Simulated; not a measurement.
# Cl: ab initio molecular dynamics

The task, for Cl: run short molecular dynamics at set temperatures.

Method: DFT PBE+D3(BJ), scalar-relativistic, plane waves, PAW.

### Step 1. The system as given

Symmetry: Cmce, No. 64, orthorhombic system. Conventional cell: a = 6.240 Å, b = 4.480 Å, c = 8.260 Å, α = 90.00°, β = 90.00°, γ = 90.00°. Cl (site symmetry m) has 1 Cl at 2.02 Å as nearest neighbours.

As a file:

```xyz
4
Lattice="3.1200 -2.2400 0.0000 3.1200 2.2400 0.0000 0.0000 0.0000 8.2600" Properties=species:S:1:pos:R:3 pbc="T T T"
Cl    3.1200    1.6576    0.8260
Cl    3.1200   -0.5824    3.3040
Cl    3.1200   -1.6576    7.4340
Cl    3.1200    0.5824    4.9560
```

Source of the structure: the Crystallography Open Database.

### Step 2. A first look at the start

Contents of input.yaml:

```yaml
crystal:
  lattice:
    - [3.12, -2.24, 0.0]
    - [3.12, 2.24, 0.0]
    - [0.0, 0.0, 8.26]
  atoms:
    - { symbol: Cl, position: [0.13, 0.87, 0.1] }
    - { symbol: Cl, position: [0.63, 0.37, 0.4] }
    - { symbol: Cl, position: [0.87, 0.13, 0.9] }
    - { symbol: Cl, position: [0.37, 0.63, 0.6] }
basis:
  ecutwfc: 420
kpoints:
  mp_grid: { grid: [6, 6, 2] }
hamiltonian:
  xc: pbe
  dispersion: d3bj
scf:
  occupations: { method: gaussian, width: 0.1 }
output:
  forces: true
  stress: true
  eigenvalues: true
```

On the command line:

```sh
dft run input.yaml --threads 4 --pin off --max-ram 5120MiB --backend cpu --events-out ev --progress --plain --runs-dir out
```

Output (excerpt; [...] marks lines left out):

```text
[...]
SCF converged after 6 iterations
Free energy (F): -4318.504506 eV
[...]
E sigma→0 (E₀):  -4318.504506 eV
Fermi energy:    1.688823 eV
[...]
--- Forces (eV/Å), atoms counted from 1 ---
  atom   1  Cl    -0.00000000     0.10023489     0.01946916
  atom   2  Cl    -0.00000000     0.10023489    -0.01946916
  atom   3  Cl     0.00000000    -0.10023489    -0.01946916
  atom   4  Cl     0.00000000    -0.10023489     0.01946916
[...]
--- Stress (GPa, compression-positive) ---
        0.265641       0.000000       0.000000
        0.000000      -0.705165       0.000000
        0.000000       0.000000      -1.087910
  P = ⅓ Tr σ = -0.5091 GPa (-5.091 kbar)
--- Band table (eV; the first three rows and the last of 26) ---
  k-point 0: bands = ["-16.1047", "-15.9046", "-12.1536", "-11.6177", "-4.8220", "-4.0043", "-2.1135", "-1.9881", "-1.6389", "-1.6248", "-0.2230", "0.0550", "0.3275", "0.4218", "2.9083", "3.5062", "7.4346", "8.0123"]
[...]
```

Run time: 0.68 s. Hardware: 4 threads of an x86-64 CPU, shared host; peak memory 0.42 GiB.

No relaxation comes first: the listed cell is the starting point.

### Step 3. The perfect supercell on the trajectory's mesh

Contents of input.yaml:

```yaml
crystal:
  lattice:
    - [-6.24, -4.48, 0.0]
    - [6.24, -4.48, 0.0]
    - [0.0, 0.0, 8.26]
  atoms:
    - { symbol: Cl, position: [0.065, 0.065, 0.1] }
    - { symbol: Cl, position: [0.565, 0.065, 0.1] }
    - { symbol: Cl, position: [0.065, 0.565, 0.1] }
    - { symbol: Cl, position: [0.565, 0.565, 0.1] }
    - { symbol: Cl, position: [0.315, 0.315, 0.4] }
    - { symbol: Cl, position: [0.815, 0.315, 0.4] }
    - { symbol: Cl, position: [0.315, 0.815, 0.4] }
    - { symbol: Cl, position: [0.815, 0.815, 0.4] }
    - { symbol: Cl, position: [0.435, 0.435, 0.9] }
    - { symbol: Cl, position: [0.935, 0.435, 0.9] }
    - { symbol: Cl, position: [0.435, 0.935, 0.9] }
    - { symbol: Cl, position: [0.935, 0.935, 0.9] }
    - { symbol: Cl, position: [0.185, 0.185, 0.6] }
    - { symbol: Cl, position: [0.685, 0.185, 0.6] }
    - { symbol: Cl, position: [0.185, 0.685, 0.6] }
    - { symbol: Cl, position: [0.685, 0.685, 0.6] }
  symmetry: { detect: false }
basis:
  ecutwfc: 420
kpoints:
  mp_grid: { grid: [2, 2, 1], shift: [0.5, 0.5, 0.0] }
hamiltonian:
  xc: pbe
  dispersion: d3bj
scf:
  occupations: { method: gaussian, width: 0.1 }
output:
  forces: true
  stress: true
  eigenvalues: true
```

On the command line:

```sh
dft run input.yaml --threads 4 --pin off --max-ram 5120MiB --backend cpu --events-out ev --progress --plain --runs-dir out
```

Output (excerpt; [...] marks lines left out):

```text
Warning: RAYON_NUM_THREADS=4 ignored (pool sized by the plan → 4); use --threads N
[...]
Pseudopotentials: kind: paw
Pseudopotential: Cl, paw, valence charge 7, recommended cutoff 420 eV (normal), Cl.paw
Functional definition: PBE
[...]
Crystal: 16 atoms, lattice volume = 461.820 Å³
Basis set: ecut = 420 eV, 8997 PW (Γ), exchange–correlation on 108×108×120 points (8 copies of the dense FFT grid, shifted against one another)
Bands: 72, of which v1, the nominal top of the filled ones, is band 56 counted from 1 (55 counted from 0)
Symmetry: 1 space group operations
k-points: 2 of 4 (time reversal used)
[...]
SCF iter   1: F=—  HF=-17274.181890 eV  |F-HF|=—  |Δ(HF+E_count)|=         —  Δρ=1.75e-3  dr2=8.43e-3  ethr=1.77e-3  ⟨swp⟩=6.5  Hψ=628  notcnv=0  defer=2
[...]
SCF iter   7: F=-17274.180254 eV  HF=-17274.180254 eV  |F-HF|=2.01e-8  |Δ(HF+E_count)|=   3.11e-8  Δρ=2.01e-6  dr2=2.92e-8  ethr=8.93e-11  ⟨swp⟩=11.0  Hψ=557  notcnv=0
[...]
SCF converged after 7 iterations
Free energy (F): -17274.180254 eV
[...]
E sigma→0 (E₀):  -17274.180254 eV
Fermi energy:    1.685302 eV
[...]
--- Forces (eV/Å), atoms counted from 1 ---
  atom   1  Cl    -0.00000003     0.11376995     0.09831795
  atom   2  Cl    -0.00000041     0.11376720     0.09831860
  atom   3  Cl     0.00000049     0.11377665     0.09831301
  atom   4  Cl    -0.00000010     0.11377753     0.09831327
  atom   5  Cl     0.00000083     0.11376923    -0.09831901
  atom   6  Cl     0.00000083     0.11377233    -0.09831626
  atom   7  Cl    -0.00000120     0.11377217    -0.09831592
  atom   8  Cl    -0.00000083     0.11377505    -0.09831640
[...]
--- Stress (GPa, compression-positive) ---
        0.225388      -0.000000      -0.000000
       -0.000000      -1.071960      -0.000002
       -0.000000      -0.000002      -1.018777
  P = ⅓ Tr σ = -0.6218 GPa (-6.218 kbar)
--- Band table (eV) ---
[...]
```

Wall time 1.6 s (4 threads of an x86-64 CPU, shared host); peak memory 0.66 GiB.

### Step 4. Dynamics at 1800 K

70 steps of 6 fs with no thermostat (constant energy), velocities drawn for 1800 K, at 1.06 times the reference volume.

input.yaml: that of step 3 with these lines changed.

```diff
@@ -2,5 +2,5 @@
   lattice:
-    - [-6.24, -4.48, 0.0]
-    - [6.24, -4.48, 0.0]
-    - [0.0, 0.0, 8.26]
+    - [-6.3623840119, -4.5678654445, 0.0]
+    - [6.3623840119, -4.5678654445, 0.0]
+    - [0.0, 0.0, 8.4220019132]
   atoms:
@@ -22,3 +22,2 @@
     - { symbol: Cl, position: [0.685, 0.685, 0.6] }
-  symmetry: { detect: false }
 basis:
@@ -31,3 +30,5 @@
 scf:
-  occupations: { method: gaussian, width: 0.1 }
+  occupations: { method: fermi_dirac, width: 0.1551 }
+  lower_state_search: "off"
+  convergence: { dr2_threshold: 1.0e-07 }
 output:
@@ -35,2 +36,8 @@
   stress: true
-  eigenvalues: true
+md:
+  timestep: 6.0
+  n_steps: 70
+  ensemble: nve
+  temperature: 1800.0
+  initial_velocities: maxwell_boltzmann
+  seed: 42595
```

On the command line:

```sh
dft run input.yaml --threads 4 --pin off --max-ram 5120MiB --backend cpu --events-out ev --progress --plain --runs-dir out
```

Output (excerpt; [...] marks lines left out):

```text
Warning: md: disabling space-group detection — thermal motion breaks the input geometry's symmetry, so no spatial operation reduces the k-mesh or symmetrises the density; time reversal is kept, so that k and −k are solved as one point where they differ and the mesh holds both, and exact [...]
Warning: output.stress: scf.convergence.dr2_threshold = 1e-7 eV (the SCF's general default) is looser than the 1.6e-9 eV advised for a printed stress (1e-10 eV for each atom of the cell: 16). What an SCF threshold leaves in a stress goes as its square root, and in the free energy as the [...]
Warning: RAYON_NUM_THREADS=4 ignored (pool sized by the plan → 4); use --threads N
band count auto-derived: 74, from the close of a first SCF at 72 (N_el = 112.0; filled up to band 56; 72 by the electrons, moments and atoms)
[...]
[... 3 set-up lines as earlier in the session ...]
[...]
Crystal: 16 atoms, lattice volume = 489.529 Å³
Basis set: ecut = 420 eV, 9543 PW (Γ), exchange–correlation on 108×108×120 points (8 copies of the dense FFT grid, shifted against one another)
[...]
SCF 1, on 72 bands, converged in 7 iterations: F = -17273.950345 eV; the run's SCF on all bands comes behind
Bands: 74, of which v1, the nominal top of the filled ones, is band 56 counted from 1 (55 counted from 0)
[...]
NSCF: frozen V_eff on 2 k-points
md step     0: t =     0.00 fs  T =  1800.0 K  F+E_penalty+E_count = -17273.95034465 eV  E_kin = 3.490020 eV  conserved = -17270.46032468 eV  P_inst = -1.1577 GPa  (10 SCF iters)
[...]
md step     4: t =    24.00 fs  T =  1284.7 K  F+E_penalty+E_count = -17272.90872009 eV  E_kin = 2.490962 eV  conserved = -17270.41775800 eV  P_inst = -1.0526 GPa  (8 SCF iters)
[...]
md step     8: t =    48.00 fs  T =  1165.6 K  F+E_penalty+E_count = -17272.69158466 eV  E_kin = 2.259905 eV  conserved = -17270.43167932 eV  P_inst = 1.3876 GPa  (7 SCF iters)
[...]
md step    12: t =    72.00 fs  T =  1127.6 K  F+E_penalty+E_count = -17272.65043162 eV  E_kin = 2.186351 eV  conserved = -17270.46408104 eV  P_inst = 0.8284 GPa  (7 SCF iters)
[...]
md step    15: t =    90.00 fs  T =   644.2 K  F+E_penalty+E_count = -17271.65266552 eV  E_kin = 1.249096 eV  conserved = -17270.40356908 eV  P_inst = 0.7384 GPa  (7 SCF iters)
md step    16: t =    96.00 fs  T =   703.1 K  F+E_penalty+E_count = -17271.78327106 eV  E_kin = 1.363336 eV  conserved = -17270.41993525 eV  P_inst = 0.5703 GPa  (7 SCF iters)
```

### Step 5. The log goes on: dynamics (nve) at 1800 K, volume x 1.06

The log, continued (excerpt; [...] marks lines left out):

```text
md step    17: t =   102.00 fs  T =   818.0 K  F+E_penalty+E_count = -17272.01764290 eV  E_kin = 1.585989 eV  conserved = -17270.43165379 eV  P_inst = 0.4810 GPa  (7 SCF iters)
[...]
md step    30: t =   180.00 fs  T =   958.2 K  F+E_penalty+E_count = -17272.28735465 eV  E_kin = 1.857825 eV  conserved = -17270.42952930 eV  P_inst = 0.4261 GPa  (9 SCF iters)
[...]
md step    43: t =   258.00 fs  T =   851.8 K  F+E_penalty+E_count = -17272.07057496 eV  E_kin = 1.651547 eV  conserved = -17270.41902750 eV  P_inst = 0.7850 GPa  (7 SCF iters)
[...]
md step    56: t =   336.00 fs  T =   849.3 K  F+E_penalty+E_count = -17272.06074822 eV  E_kin = 1.646658 eV  conserved = -17270.41409067 eV  P_inst = 0.8179 GPa  (7 SCF iters)
[...]
Entropy (-TS):   -0.105662 eV (-6.604 meV/atom)
Fermi energy:    1.001673 eV
[...]
--- Forces (eV/Å), atoms counted from 1 ---
  atom   1  Cl     0.10097641     0.22904878     0.46523962
  atom   2  Cl     0.27645605    -0.81681034    -0.55193183
  atom   3  Cl    -0.06094606     0.27697046     0.64657992
  atom   4  Cl    -0.41417827     0.15353926    -1.23523267
  atom   5  Cl    -0.24476791     0.05910297    -0.52651372
  atom   6  Cl     0.74491186    -0.32981177     0.56490126
  atom   7  Cl    -0.61098642     0.49652454     0.84777961
  atom   8  Cl     0.65804844    -0.33141812     0.73192505
[...]
--- Stress (GPa, compression-positive) ---
        0.512427       0.198097      -0.653156
        0.198097       0.175589       0.295553
       -0.653156       0.295553      -0.544040
  P = ⅓ Tr σ = 0.0480 GPa (0.480 kbar)
--- Band table (eV) ---
[...]
--- MD trajectory: 70 steps, t = 0.0 → 420.0 fs ---
  final state: T = 1155.3 K   F+E_penalty+E_count = -17272.69267729 eV   E_kin = 2.240047 eV
  conserved energy: peak-to-peak 6.679e-2 eV (4.174e-3 eV/atom) over 420.0 fs
```

Run time: 1.9 min. Hardware: 4 threads of an x86-64 CPU, shared host; peak memory 0.76 GiB.

### Step 6. Along the run

Every 3 steps (energy changes from step 0; pressure with its kinetic part):

```
time (fs)  T (K)  potential (meV/atom)  conserved (meV/atom)  pressure (GPa)
      0.0   1800                   0.0                  0.00            -1.2
     18.0   1240                  71.7                  3.94            -1.1
     36.0   1444                  44.3                  1.15            -0.6
     54.0    975                 102.7                  2.71             2.1
     72.0   1128                  81.2                 -0.23             0.8
     90.0    644                 143.6                  3.55             0.7
    108.0    890                 111.8                  1.62             0.7
    126.0    882                 113.4                  2.17             2.4
    144.0   1042                  92.9                  1.11             1.7
    162.0    825                 121.3                  3.15             0.9
    180.0    958                 103.9                  1.92             0.4
    198.0   1145                  80.7                  1.36             1.3
    216.0   1087                  88.9                  2.50             2.0
    234.0   1057                  91.5                  1.49             1.0
    252.0    800                 123.5                  2.42             0.9
    270.0   1105                  85.9                  1.70             0.6
    288.0   1005                  99.3                  2.99             1.7
    306.0   1224                  70.8                  1.00             0.7
    324.0    892                 112.7                  2.70             1.0
    342.0    978                 101.1                  1.52             0.5
    360.0    741                 131.8                  3.48             2.1
    378.0   1034                  94.1                  1.30             1.4
    396.0    954                 104.3                  1.81             0.8
    414.0   1079                  88.6                  1.18             0.4
```

Frames as positions (Å) and forces (eV/Å):

```xyz
16
Lattice="-6.362 -4.568 0.000 6.362 -4.568 0.000 0.000 0.000 8.422" Properties=species:S:1:pos:R:3:forces:R:3 pbc="T T T" time_fs=282.0 T_K=1121
Cl   -0.307    0.013    0.505    0.251    0.324    0.650
Cl   -3.036   -1.835    0.715   -0.294   -0.511   -0.143
Cl    3.309   -1.498    1.161   -0.229   -0.091    0.617
Cl    0.002   -4.702    1.153    0.123   -0.495    0.101
Cl    0.217   -3.422    3.372    0.033    1.522    0.729
Cl   -3.993   -4.633    3.046    0.224    0.122    1.053
Cl    4.583   -4.862    3.169   -1.018   -0.334    0.355
Cl   -0.529   -6.654    3.645   -0.708   -1.021   -2.655
Cl    0.656   -4.092    7.749   -0.114    0.237   -0.152
Cl   -2.638   -6.314    7.662    0.190   -0.332   -1.094
Cl    2.632   -7.814    7.803    0.184    0.751    0.287
Cl   -0.739   -9.759    7.093   -0.158   -0.018   -0.453
Cl    0.264   -2.155    5.276    0.082   -1.197   -1.044
Cl   -3.495   -4.556    5.097   -0.140    0.016   -0.654
Cl    3.112   -4.915    4.645    0.774   -0.024   -0.608
Cl   -0.037   -5.887    5.283    0.800    1.050    3.011
16
Lattice="-6.362 -4.568 0.000 6.362 -4.568 0.000 0.000 0.000 8.422" Properties=species:S:1:pos:R:3:forces:R:3 pbc="T T T" time_fs=420.0 T_K=1155
Cl   -0.374    0.726    1.029    0.101    0.229    0.465
Cl   -3.533   -1.764    0.706    0.276   -0.817   -0.552
Cl    2.744   -2.598    0.335   -0.061    0.277    0.647
Cl    0.198   -4.406    1.188   -0.414    0.154   -1.235
Cl    0.734   -2.629    3.386   -0.245    0.059   -0.527
Cl   -4.319   -3.987    3.650    0.745   -0.330    0.565
Cl    4.018   -5.451    3.221   -0.611    0.497    0.848
Cl   -0.649   -6.080    3.233    0.658   -0.331    0.732
Cl    0.165   -4.188    7.406    0.121   -0.138    1.330
Cl   -2.627   -7.371    7.062    0.214    0.109   -0.328
Cl    3.129   -8.017    7.970   -0.185    0.745    0.307
Cl   -0.069   -9.443    7.787    0.072   -0.332   -0.483
Cl    0.600   -2.327    5.362   -0.086   -0.139    0.207
Cl   -2.957   -4.694    5.047   -0.786    0.424   -0.651
Cl    2.918   -4.626    4.780    0.944   -0.472   -0.563
Cl    0.021   -6.231    5.213   -0.743    0.067   -0.763
```

Pair distribution functions g(r) over the second half, up to half the cell's height:

```
r (Å)  Cl-Cl
 1.75    0.0
 1.85    0.4
 1.95    1.8
 2.05    1.9
 2.15    1.1
 2.25    0.7
 2.35    0.0
 2.45    0.0
 2.55    0.2
 2.65    0.2
 2.75    0.2
 2.85    0.4
 2.95    0.6
 3.05    0.6
 3.15    1.0
 3.25    1.1
 3.35    1.2
 3.45    1.0
 3.55    0.8
 3.65    1.1
```

(Part 1 of 2 ends here.)
